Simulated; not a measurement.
# ZrPbO3: the cost of one run

Program: an electronic-structure code. Level of theory: DFT PBE, scalar-relativistic, plane waves, PAW. These are calculated values, not measurements.

1 further run of the same task is left out (set aside as unsound or not needed).

### 1 Starting point

Symmetry: R3m, No. 160, trigonal system. The conventional cell has a = 5.933 Å, b = 5.933 Å, c = 7.408 Å, α = 90.00°, β = 90.00°, γ = 120.00°. Zr (site symmetry 3m) is surrounded by 6 O at 2.04 to 2.21 Å. Pb (site symmetry 3m) is surrounded by 3 O at 2.44 Å. Around O (site symmetry m) lie 2 Zr at 2.04 to 2.21 Å and 1 Pb at 2.44 Å.

Structure file:

```cif
data_structure
_symmetry_space_group_name_H-M 'P 1'
_symmetry_Int_Tables_number 1
_cell_length_a 4.2226
_cell_length_b 4.2226
_cell_length_c 4.2226
_cell_angle_alpha 89.257
_cell_angle_beta 89.257
_cell_angle_gamma 89.257
_cell_volume 75.27
loop_
_atom_site_label
_atom_site_type_symbol
_atom_site_fract_x
_atom_site_fract_y
_atom_site_fract_z
_atom_site_occupancy
Zr1 Zr 0.51144 0.51144 0.51144 1
Pb1 Pb 0.95789 0.95789 0.95789 1
O1 O 0.55358 0.55358 0.03058 1
O2 O 0.55358 0.03058 0.55358 1
O3 O 0.03058 0.55358 0.55358 1
```

It is the end of an earlier relaxation with the same method, from a generated guess; it is a trial structure. At a tolerance of 0.02 Å it has space group R3m (No. 160); it has 15.05 Å³/atom, an uncorrected energy of -2.47 eV/atom over the elements and, on its mesh, gap 3.11 eV.

### 2 Optical spectrum

Contents of input.yaml:

```yaml
crystal:
  lattice:
    - [2.9664257912, 1.7126667291, 2.4693653885]
    - [-2.9664257912, 1.7126667291, 2.4693653885]
    - [0.0, -3.4253334582, 2.4693653885]
  atoms:
    - { symbol: Zr, position: [0.5114443052, 0.5114443052, 0.5114443052] }
    - { symbol: Pb, position: [0.9578877606, 0.9578877606, 0.9578877606] }
    - { symbol: O, position: [0.5535818663, 0.5535818663, 0.0305828584] }
    - { symbol: O, position: [0.5535818663, 0.0305828584, 0.5535818663] }
    - { symbol: O, position: [0.0305828584, 0.5535818663, 0.5535818663] }
basis:
  ecutwfc: 420
kpoints:
  mp_grid: { grid: [6, 6, 6] }
hamiltonian:
  xc: pbe
scf:
  occupations: { method: gaussian, width: 0.02 }
  n_extra_bands: 20
output:
  forces: false
  stress: false
  eigenvalues: true
  optics: { e_range: [0, 14], sigma: 0.1, nscf_kmesh: { grid: [9, 9, 9] } }
checkpoint:
  read: start.run
  write: ck
  compress: false
  write_wavefunctions: false
  write_every: 100000
```

Command:

```bash
> dft run input.yaml --threads 1 --pin off --max-ram 2560MiB --backend cpu --events-out ev --progress --plain --runs-dir out
```

**Question.** How long does this run take on 1 thread of Arm Neoverse V2, shared host, and how much memory does it need?

About 2.7 min, with a peak of 1.3 GiB.
